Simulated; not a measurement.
# SiGe− (doublet): one geometry, many settings, part 2 of 2

Gaussian basis; the settings change from run to run.

## (5) BCCD(T) on ROHF/def2-SVP

Input file in.yaml:

```yaml
crystal:
  periodic: [false, false, false]
  atoms:
    - {symbol: Si, position_ang: [0.000000, 0.000000, 0.000000]}
    - {symbol: Ge, position_ang: [0.000000, 0.000000, 2.227700]}
basis:
  gaussian: {orbitals: def2-SVP}
total_charge: -1
magnetization: {spin_polarized: false, initial_magnetization: 1}
correlation: {method: bccd_t, electrons: outside_noble_gas}
output: {forces: true}
```

On the command line:

```sh
$ dft run in.yaml --threads 1 --pin off --events-out ev --progress --plain --max-ram 2393MiB
```

Log:

```text
Functional definition: HF
  name "HF"
  cite "Fock, Z. Phys. 61, 126 (1930) doi:10.1007/BF01340294"
  parent pbe
  exchange = exact_x
  correlation = 0
479 factors; integrals over basis functions are off by at most 7.2e-4 eV
mean field evaluation 1: about -64323.6696 eV, gradient 8.3e0 eV
mean field evaluation 2: about -64323.6797 eV, gradient 8.3e0 eV
mean field evaluation 4: about -64324.0145 eV, gradient 1.2e0 eV
mean field evaluation 8: about -64324.0296 eV, gradient 2.5e-2 eV
mean field evaluation 16: about -64324.0296 eV, gradient 4.2e-4 eV
mean field evaluation 32: about -64323.6696 eV, gradient 8.3e0 eV
mean field evaluation 64: about -64323.6696 eV, gradient 8.3e0 eV
mean field evaluation 96: about -64324.6356 eV, gradient 2.3e-6 eV
mean field evaluation 128: about -64324.6340 eV, gradient 2.2e-1 eV
mean field evaluation 160: about -64324.6356 eV, gradient 5.4e-3 eV
mean field evaluation 192: about -64321.8210 eV, gradient 3.2e-2 eV
mean field evaluation 224: about -64321.3197 eV, gradient 1.5e-2 eV
mean field evaluation 256: about -64320.3487 eV, gradient 1.0e1 eV
mean field evaluation 288: about -64321.8466 eV, gradient 7.5e-1 eV
mean field evaluation 320: about -64321.3276 eV, gradient 6.8e-1 eV
mean field evaluation 352: about -64320.8050 eV, gradient 3.0e-2 eV
mean field evaluation 384: about -64324.0296 eV, gradient 6.0e-6 eV
mean field evaluation 416: about -64324.6356 eV, gradient 4.3e-3 eV
mean field evaluation 448: about -64321.8209 eV, gradient 4.6e-4 eV
mean field evaluation 480: about -64321.8209 eV, gradient 2.2e-4 eV
mean field evaluation 512: about -64321.7771 eV, gradient 9.3e-1 eV
mean field evaluation 544: about -64320.8043 eV, gradient 2.6e-1 eV
mean field -64324.63562356 eV, -2363.8867583617 hartree, gradient 2.1e-6 eV, S^2 0.750000; 14 other end points of the search recorded, 0 dependent functions left out
mean field evaluation 576: about -64324.2081 eV, gradient 4.2e-2 eV
mean field evaluation 608: about -64324.7474 eV, gradient 1.5e-4 eV
mean field evaluation 640: about -64324.7785 eV, gradient 2.3e-6 eV
mean field evaluation 672: about -64324.2078 eV, gradient 4.2e-6 eV
mean field evaluation 704: about -64324.4691 eV, gradient 1.2e0 eV
mean field evaluation 736: about -64324.8132 eV, gradient 1.4e-1 eV
mean field evaluation 768: about -64324.7380 eV, gradient 1.2e-1 eV
determinant -64324.63562356 eV, -2363.8867583617 hartree, with singles and doubles -64329.55427495 eV, -2364.0675154665 hartree
determinant -64324.02962251 eV, -2363.8644882339 hartree, with singles and doubles -64329.47089938 eV, -2364.0644514709 hartree
determinant -64321.82093218 eV, -2363.7833203614 hartree, with singles and doubles -64326.48206153 eV, -2363.9546137057 hartree
determinant -64321.31969368 eV, -2363.7649001862 hartree, with singles and doubles -64326.66282670 eV, -2363.9612567030 hartree
determinant -64324.63562356 eV, -2363.8867583617 hartree, with singles and doubles -64329.55426921 eV, -2364.0675152555 hartree
determinant -64324.02962251 eV, -2363.8644882339 hartree, with singles and doubles -64329.47075464 eV, -2364.0644461516 hartree
unrestricted determinant -64324.81435788 eV, -2363.8933267270 hartree, S^2 1.1874
19 core orbitals not correlated: weight in the atoms' cores, before any rotation towards them, 1.000 or more for the frozen orbitals, at most 0.000 for the correlated occupied ones
reference -64324.02962251 eV, -2363.8644882340 hartree; 5, 4 occupied and 26, 27 virtual orbitals, 479 factors
second order -4.98523475 eV of doubles, -0.09204049 eV of singles
cycle   1  -5.41595031 eV  change    2.5e-2 eV  update   7.5e-3
cycle   2  -5.42268797 eV  change   -6.7e-3 eV  update   2.4e-3
cycle   3  -5.42100022 eV  change    1.7e-3 eV  update   1.1e-3
cycle   4  -5.42052006 eV  change    4.8e-4 eV  update   5.8e-4
cycle   5  -5.42084072 eV  change   -3.2e-4 eV  update   2.9e-4
cycle   6  -5.42090787 eV  change   -6.7e-5 eV  update   1.4e-4
cycle   7  -5.42097047 eV  change   -6.3e-5 eV  update   1.0e-4
cycle   8  -5.42095990 eV  change    1.1e-5 eV  update   7.6e-5
cycle   9  -5.42094942 eV  change    1.0e-5 eV  update   5.4e-5
cycle  10  -5.42093986 eV  change    9.6e-6 eV  update   2.7e-5
cycle  11  -5.42094736 eV  change   -7.5e-6 eV  update   1.1e-5
cycle  12  -5.42094451 eV  change    2.9e-6 eV  update   5.4e-6
cycle  13  -5.42094757 eV  change   -3.1e-6 eV  update   3.0e-6
cycle  14  -5.42094743 eV  change    1.5e-7 eV  update   1.2e-6
cycle  15  -5.42094776 eV  change   -3.4e-7 eV  update   5.4e-7
perturbative correction -0.42229083 eV, -0.0155189017 hartree
the calculation of the forces begins
Total energy: -64329.87286110 eV, -2364.0792232915 hartree
Atom 0 at     0.000000     0.000000     0.000000 Å, force    -0.000000    -0.000000     0.494488 eV/Å
Atom 1 at     0.000000     0.000000     2.227700 Å, force     0.000000     0.000000    -0.494488 eV/Å
Dipole moment:     0.000000    -0.000000     0.381447 e Å
```

It took 14 s on 1 thread of Arm Neoverse V1, shared host.

From the report: correlation -5.8432 eV; largest double amplitude 0.15.

## (6) MP2 on UHF/aug-cc-pVDZ

Input file in.yaml:

```yaml
crystal:
  periodic: [false, false, false]
  atoms:
    - {symbol: Si, position_ang: [0.000000, 0.000000, 0.000000]}
    - {symbol: Ge, position_ang: [0.000000, 0.000000, 2.227700]}
basis:
  gaussian: {orbitals: aug-cc-pVDZ, point_charges: [{charge: 1.00, position_ang: [4.354, -0.926, -0.009]}]}
total_charge: -1
magnetization: {spin_polarized: true, initial_magnetization: 1}
correlation: {method: mp2, electrons: outside_noble_gas}
output: {forces: true}
```

Launched as before.

Log:

```text
Functional definition: HF
  name "HF"
  cite "Fock, Z. Phys. 61, 126 (1930) doi:10.1007/BF01340294"
  parent pbe
  exchange = exact_x
  correlation = 0
693 factors; integrals over basis functions are off by at most 7.0e-4 eV
mean field evaluation 1: about -64336.1611 eV, gradient 8.0e0 eV
mean field evaluation 2: about -64336.1613 eV, gradient 8.0e0 eV
mean field evaluation 4: about -64337.1168 eV, gradient 1.7e0 eV
mean field evaluation 8: about -64337.2039 eV, gradient 3.6e-1 eV
mean field evaluation 16: about -64337.4758 eV, gradient 1.9e-1 eV
mean field evaluation 32: about -64337.4716 eV, gradient 1.0e-1 eV
mean field evaluation 64: about -64337.5771 eV, gradient 6.0e-1 eV
mean field evaluation 96: about -64337.6215 eV, gradient 5.8e-2 eV
mean field evaluation 128: about -64337.4749 eV, gradient 1.8e-6 eV
mean field evaluation 160: about -64337.4856 eV, gradient 2.0e-1 eV
mean field evaluation 192: about -64337.4401 eV, gradient 7.4e-1 eV
mean field -64337.62173426 eV, -2364.3639891278 hartree, gradient 2.8e-6 eV, S^2 1.006643; 24 other end points of the search recorded, 0 dependent functions left out
19 core orbitals not correlated: weight in the atoms' cores, before any rotation towards them, 1.000 or more for the frozen orbitals, at most 0.000 for the correlated occupied ones
reference -64337.62173426 eV, -2364.3639891278 hartree; 5, 4 occupied and 39, 40 virtual orbitals, 693 factors
second order -4.15733678 eV of doubles, -0.00000000 eV of singles
the calculation of the forces begins
Total energy: -64341.77907105 eV, -2364.5167684367 hartree
Atom 0 at     0.000000     0.000000     0.000000 Å, force     0.606987    -0.129093    -0.073163 eV/Å
Atom 1 at     0.000000     0.000000     2.227700 Å, force     0.415199    -0.088304    -0.141384 eV/Å
Dipole moment:    -0.871638     0.185378     0.902766 e Å
```

Run time: 19 s. Hardware: 1 thread of Arm Neoverse V1, shared host.

From the report: ⟨S²⟩ of the determinant 1.007 (pure doublet: 0.75).

## (7) CCSD(T) on UHF/aug-cc-pVDZ

Input file in.yaml:

```yaml
crystal:
  periodic: [false, false, false]
  atoms:
    - {symbol: Si, position_ang: [0.000000, 0.000000, 0.000000]}
    - {symbol: Ge, position_ang: [0.000000, 0.000000, 2.227700]}
basis:
  gaussian: {orbitals: aug-cc-pVDZ}
total_charge: -1
magnetization: {spin_polarized: true, initial_magnetization: 1}
correlation: {method: ccsd_t, electrons: outside_noble_gas}
accuracy: high
```

The command is unchanged.

Log:

```text
Functional definition: HF
  name "HF"
  cite "Fock, Z. Phys. 61, 126 (1930) doi:10.1007/BF01340294"
  parent pbe
  exchange = exact_x
  correlation = 0
1108 factors; integrals over basis functions are off by at most 4.4e-9 eV
mean field evaluation 1: about -64332.7242 eV, gradient 6.4e0 eV
mean field evaluation 2: about -64332.8063 eV, gradient 6.6e0 eV
mean field evaluation 4: about -64333.5291 eV, gradient 1.2e0 eV
mean field evaluation 8: about -64333.5765 eV, gradient 6.9e-2 eV
mean field evaluation 16: about -64333.8414 eV, gradient 1.1e0 eV
mean field evaluation 32: about -64332.9505 eV, gradient 7.9e0 eV
mean field evaluation 64: about -64334.0197 eV, gradient 3.1e-5 eV
mean field evaluation 96: about -64333.5768 eV, gradient 6.8e-6 eV
mean field evaluation 128: about -64334.1092 eV, gradient 6.3e-1 eV
mean field evaluation 160: about -64334.0197 eV, gradient 1.4e-8 eV
mean field evaluation 192: about -64334.1198 eV, gradient 3.8e-5 eV
mean field evaluation 224: about -64332.1838 eV, gradient 1.1e-8 eV
mean field evaluation 256: about -64334.1198 eV, gradient 2.2e-3 eV
mean field evaluation 288: about -64334.1067 eV, gradient 6.1e-1 eV
mean field evaluation 320: about -64334.1197 eV, gradient 3.9e-2 eV
mean field evaluation 352: about -64333.2145 eV, gradient 3.6e0 eV
mean field evaluation 384: about -64334.0373 eV, gradient 2.0e-1 eV
mean field evaluation 416: about -64329.9184 eV, gradient 6.7e0 eV
mean field evaluation 448: about -64334.0667 eV, gradient 4.1e-1 eV
mean field evaluation 480: about -64333.9842 eV, gradient 4.8e-2 eV
mean field evaluation 512: about -64334.0794 eV, gradient 9.0e-1 eV
mean field evaluation 544: about -64332.8054 eV, gradient 2.7e-3 eV
mean field evaluation 576: about -64328.8047 eV, gradient 8.0e0 eV
mean field evaluation 608: about -64331.8731 eV, gradient 3.8e-3 eV
mean field evaluation 640: about -64331.1805 eV, gradient 6.8e-1 eV
mean field evaluation 672: about -64331.5715 eV, gradient 4.0e-3 eV
mean field evaluation 704: about -64331.6149 eV, gradient 1.8e0 eV
mean field evaluation 736: about -64331.5271 eV, gradient 3.4e0 eV
mean field evaluation 768: about -64331.9562 eV, gradient 2.0e-2 eV
mean field evaluation 800: about -64331.4220 eV, gradient 1.1e-1 eV
mean field evaluation 832: about -64331.2241 eV, gradient 4.6e-3 eV
mean field evaluation 864: about -64330.4128 eV, gradient 4.2e0 eV
mean field evaluation 896: about -64330.7464 eV, gradient 1.6e-1 eV
mean field evaluation 928: about -64330.7524 eV, gradient 1.6e-3 eV
mean field evaluation 960: about -64331.7489 eV, gradient 2.6e0 eV
mean field evaluation 992: about -64330.4898 eV, gradient 1.1e-1 eV
mean field evaluation 1024: about -64329.4258 eV, gradient 1.1e1 eV
mean field evaluation 1056: about -64334.0376 eV, gradient 7.9e-2 eV
mean field evaluation 1088: about -64332.6627 eV, gradient 1.9e0 eV
mean field evaluation 1120: about -64332.4921 eV, gradient 2.0e-3 eV
mean field evaluation 1152: about -64332.1835 eV, gradient 5.4e-2 eV
mean field evaluation 1184: about -64332.1838 eV, gradient 7.0e-4 eV
mean field evaluation 1216: about -64331.8731 eV, gradient 5.4e-3 eV
mean field evaluation 1248: about -64331.9244 eV, gradient 9.3e-4 eV
mean field evaluation 1280: about -64331.9561 eV, gradient 3.2e-2 eV
mean field evaluation 1312: about -64331.9563 eV, gradient 5.4e-4 eV
mean field evaluation 1344: about -64331.5664 eV, gradient 7.1e-1 eV
mean field evaluation 1376: about -64331.4234 eV, gradient 1.4e-3 eV
mean field evaluation 1408: about -64331.3975 eV, gradient 1.8e-1 eV
mean field evaluation 1440: about -64331.4014 eV, gradient 4.8e-2 eV
mean field evaluation 1472: about -64331.1287 eV, gradient 1.6e-1 eV
mean field evaluation 1504: about -64331.1287 eV, gradient 1.6e-1 eV
mean field evaluation 1536: about -64331.2124 eV, gradient 1.1e-1 eV
mean field evaluation 1568: about -64331.2121 eV, gradient 4.2e-2 eV
mean field evaluation 1600: about -64328.0187 eV, gradient 5.9e0 eV
mean field evaluation 1632: about -64331.8138 eV, gradient 8.4e-1 eV
mean field evaluation 1664: about -64331.8731 eV, gradient 2.5e-3 eV
mean field evaluation 1696: about -64333.5908 eV, gradient 3.3e0 eV
mean field evaluation 1728: about -64331.4248 eV, gradient 2.1e-1 eV
mean field evaluation 1760: about -64331.4000 eV, gradient 2.3e-1 eV
mean field evaluation 1792: about -64332.1825 eV, gradient 1.6e-1 eV
mean field evaluation 1824: about -64331.9562 eV, gradient 2.2e-2 eV
mean field evaluation 1856: about -64331.3650 eV, gradient 1.8e-3 eV
mean field evaluation 1888: about -64331.2121 eV, gradient 1.3e-3 eV
mean field evaluation 1920: about -64330.3420 eV, gradient 4.7e-1 eV
mean field evaluation 1952: about -64328.6627 eV, gradient 1.0e1 eV
mean field evaluation 1984: about -64334.0379 eV, gradient 1.5e-2 eV
mean field evaluation 2016: about -64333.9637 eV, gradient 8.5e-1 eV
mean field evaluation 2048: about -64334.0378 eV, gradient 3.7e-2 eV
mean field evaluation 2080: about -64334.0379 eV, gradient 3.5e-3 eV
mean field evaluation 2112: about -64334.0379 eV, gradient 8.4e-4 eV
mean field evaluation 2144: about -64334.1197 eV, gradient 1.7e-1 eV
mean field evaluation 2176: about -64331.3420 eV, gradient 1.9e0 eV
mean field evaluation 2208: about -64331.8731 eV, gradient 4.5e-3 eV
mean field evaluation 2240: about -64331.2821 eV, gradient 8.6e0 eV
mean field evaluation 2272: about -64331.1625 eV, gradient 2.1e0 eV
mean field evaluation 2304: about -64331.5715 eV, gradient 3.6e-3 eV
mean field evaluation 2336: about -64331.4257 eV, gradient 5.4e-2 eV
mean field evaluation 2368: about -64332.1838 eV, gradient 4.5e-3 eV
mean field evaluation 2400: about -64331.4017 eV, gradient 8.8e-4 eV
mean field evaluation 2432: about -64331.0343 eV, gradient 3.5e0 eV
mean field evaluation 2464: about -64330.6147 eV, gradient 4.3e-2 eV
mean field evaluation 2496: about -64331.4184 eV, gradient 1.9e-1 eV
mean field evaluation 2528: about -64331.0220 eV, gradient 1.3e0 eV
mean field evaluation 2560: about -64332.5637 eV, gradient 4.5e0 eV
mean field evaluation 2592: about -64330.8715 eV, gradient 2.7e0 eV
mean field evaluation 2624: about -64331.3663 eV, gradient 9.2e-1 eV
mean field evaluation 2656: about -64330.1944 eV, gradient 1.0e0 eV
mean field -64334.12201025 eV, -2364.2353766427 hartree, gradient 7.5e-9 eV, S^2 1.144922; 47 other end points of the search recorded, 0 dependent functions left out
determinant -64334.12201025 eV, -2364.2353766427 hartree, with singles and doubles -64339.13800921 eV, -2364.4197112043 hartree
determinant -64334.11984205 eV, -2364.2352969626 hartree, with singles and doubles -64339.13779987 eV, -2364.4197035114 hartree
determinant -64334.01970794 eV, -2364.2316171020 hartree, with singles and doubles -64339.00546529 eV, -2364.4148403051 hartree
determinant -64333.98445065 eV, -2364.2303214203 hartree, with singles and doubles -64339.00839838 eV, -2364.4149480942 hartree
determinant -64333.57678214 eV, -2364.2153398791 hartree, with singles and doubles -64339.08562878 eV, -2364.4177862590 hartree
determinant -64332.80540189 eV, -2364.1869921779 hartree, with singles and doubles -64337.18045420 eV, -2364.3477723847 hartree
determinant -64332.57307445 eV, -2364.1784543019 hartree, with singles and doubles -64337.14890592 eV, -2364.3466130068 hartree
determinant -64332.49208728 eV, -2364.1754780784 hartree, with singles and doubles -64337.17220063 eV, -2364.3474690716 hartree
determinant -64332.18377934 eV, -2364.1641479706 hartree, with singles and doubles -64336.82223704 eV, -2364.3346081470 hartree
determinant -64331.95630946 eV, -2364.1557886066 hartree, with singles and doubles -64336.76584469 eV, -2364.3325357663 hartree
determinant -64331.92439203 eV, -2364.1546156625 hartree, with singles and doubles -64336.69183564 eV, -2364.3298159839 hartree
determinant -64331.87307309 eV, -2364.1527297265 hartree, with singles and doubles -64336.28852847 eV, -2364.3149947186 hartree
determinant -64331.65846413 eV, -2364.1448429927 hartree, with singles and doubles -64336.84360152 eV, -2364.3353932769 hartree
determinant -64331.57149065 eV, -2364.1416467761 hartree, with singles and doubles -64336.04941670 eV, -2364.3062075230 hartree
determinant -64331.55168270 eV, -2364.1409188475 hartree, with singles and doubles -64336.16423352 eV, -2364.3104269634 hartree
determinant -64331.47600739 eV, -2364.1381378309 hartree, with singles and doubles -64335.95236715 eV, -2364.3026410180 hartree
determinant -64331.42590455 eV, -2364.1362965854 hartree, with singles and doubles -64336.26158465 eV, -2364.3140045514 hartree
determinant -64331.42336111 eV, -2364.1362031159 hartree, with singles and doubles -64336.32236318 eV, -2364.3162381212 hartree
determinant -64331.40170973 eV, -2364.1354074425 hartree, with singles and doubles -64336.69218115 eV, -2364.3298286809 hartree
determinant -64331.36502780 eV, -2364.1340594063 hartree, with singles and doubles -64336.09507916 eV, -2364.3078855876 hartree
determinant -64331.28065907 eV, -2364.1309589126 hartree, with singles and doubles -64335.21620689 eV, -2364.2755876275 hartree
determinant -64331.22407463 eV, -2364.1288794730 hartree, with singles and doubles -64336.66584507 eV, -2364.3288608480 hartree
determinant -64331.21212097 eV, -2364.1284401840 hartree, with singles and doubles -64336.78741238 eV, -2364.3333283641 hartree
determinant -64331.12702980 eV, -2364.1253131413 hartree, with singles and doubles -64336.73003394 eV, -2364.3312197453 hartree
determinant -64330.99854325 eV, -2364.1205913475 hartree, with singles and doubles -64336.41905645 eV, -2364.3197915336 hartree
determinant -64330.99410295 eV, -2364.1204281696 hartree, with singles and doubles -64335.49293246 eV, -2364.2857571046 hartree
determinant -64330.93720212 eV, -2364.1183371025 hartree, with singles and doubles -64335.36867934 eV, -2364.2811908865 hartree
determinant -64330.81768052 eV, -2364.1139447648 hartree, with singles and doubles -64335.39856891 eV, -2364.2822893081 hartree
determinant -64330.75238253 eV, -2364.1115451080 hartree, with singles and doubles -64335.50749589 eV, -2364.2862923009 hartree
determinant -64334.12201025 eV, -2364.2353766427 hartree, with singles and doubles -64339.14792591 eV, -2364.4200756363 hartree
determinant -64334.11984205 eV, -2364.2352969626 hartree, with singles and doubles -64339.14753322 eV, -2364.4200612052 hartree
determinant -64334.01970794 eV, -2364.2316171020 hartree, with singles and doubles -64339.03001147 eV, -2364.4157423605 hartree
determinant -64333.98445065 eV, -2364.2303214203 hartree, with singles and doubles -64339.03019917 eV, -2364.4157492586 hartree
determinant -64333.57678214 eV, -2364.2153398791 hartree, with singles and doubles -64339.08559728 eV, -2364.4177851017 hartree
19 core orbitals not correlated: weight in the atoms' cores, before any rotation towards them, 0.999 or more for the frozen orbitals, at most 0.000 for the correlated occupied ones
reference -64333.57678214 eV, -2364.2153398791 hartree; 5, 4 occupied and 39, 40 virtual orbitals, 1108 factors
second order -5.06960622 eV of doubles, -0.00000000 eV of singles
cycle   1  -5.50881847 eV  change   -3.3e-6 eV  update   3.4e-6
cycle   2  -5.50881894 eV  change   -4.7e-7 eV  update   2.2e-6
cycle   3  -5.50881968 eV  change   -7.4e-7 eV  update   1.1e-6
cycle   4  -5.50881880 eV  change    8.8e-7 eV  update   5.3e-7
cycle   5  -5.50881889 eV  change   -9.9e-8 eV  update   2.8e-7
cycle   6  -5.50881899 eV  change   -9.7e-8 eV  update   1.9e-7
cycle   7  -5.50881910 eV  change   -1.1e-7 eV  update   1.2e-7
cycle   8  -5.50881909 eV  change    7.2e-9 eV  update   7.9e-8
cycle   9  -5.50881914 eV  change   -4.5e-8 eV  update   5.7e-8
cycle  10  -5.50881912 eV  change    1.1e-8 eV  update   4.2e-8
cycle  11  -5.50881881 eV  change    3.2e-7 eV  update   1.4e-7
cycle  12  -5.50881885 eV  change   -4.2e-8 eV  update   5.3e-8
cycle  13  -5.50881878 eV  change    6.4e-8 eV  update   2.3e-8
cycle  14  -5.50881878 eV  change    4.7e-9 eV  update   9.8e-9
cycle  15  -5.50881877 eV  change    5.2e-9 eV  update   4.8e-9
cycle  16  -5.50881877 eV  change    1.5e-9 eV  update   2.4e-9
cycle  17  -5.50881877 eV  change  -1.1e-10 eV  update   1.3e-9
cycle  18  -5.50881877 eV  change   8.1e-11 eV  update  6.7e-10
perturbative correction -0.44097898 eV, -0.0162056787 hartree
Total energy: -64339.52657989 eV, -2364.4339909137 hartree
```

Run time: 1.8 min. Hardware: 1 thread of Arm Neoverse V1, shared host.

From the report: ⟨S²⟩ of the determinant 0.783 (pure doublet: 0.75); correlation -5.9498 eV; T1 0.027; largest double amplitude 0.09.

## (8) The runs in one table

 † marks a result that the program doubts.

```
                                           level         correlated  functions  energy (eV)     time
     CASSCF(3,3)/cc-pVDZ (beside a point charge)                            45  -64332.2169    2.8 s
                          CCSD on UHF/def2-mTZVP            valence         58  -64342.1029      2 s
MRCISD+Q(13,7)/STO-3G (mean of several states) †                all         27  -63595.0848     14 s
                        BCCD(T) on ROHF/def2-SVP  outside noble gas         50  -64329.8729     14 s
  MP2 on UHF/aug-cc-pVDZ (beside a point charge)  outside noble gas         63  -64341.7791     19 s
                      CCSD(T) on UHF/aug-cc-pVDZ  outside noble gas         63  -64339.5266  1.8 min
```

## (9) Summary of results

This closing draws on all 2 parts.

| quantity | value |
| --- | --- |
| runs | 6 |
| quickest | CCSD on UHF/def2-mTZVP, 2 s |
| slowest | CCSD(T) on UHF/aug-cc-pVDZ, 1.8 min |

What this shows: Total energies in different bases, with other cores or another treatment of relativity can't be set against each other. CCSD(T) on UHF/aug-cc-pVDZ took 53 times as long as CCSD on UHF/def2-mTZVP; the jobs differ in more than the method.
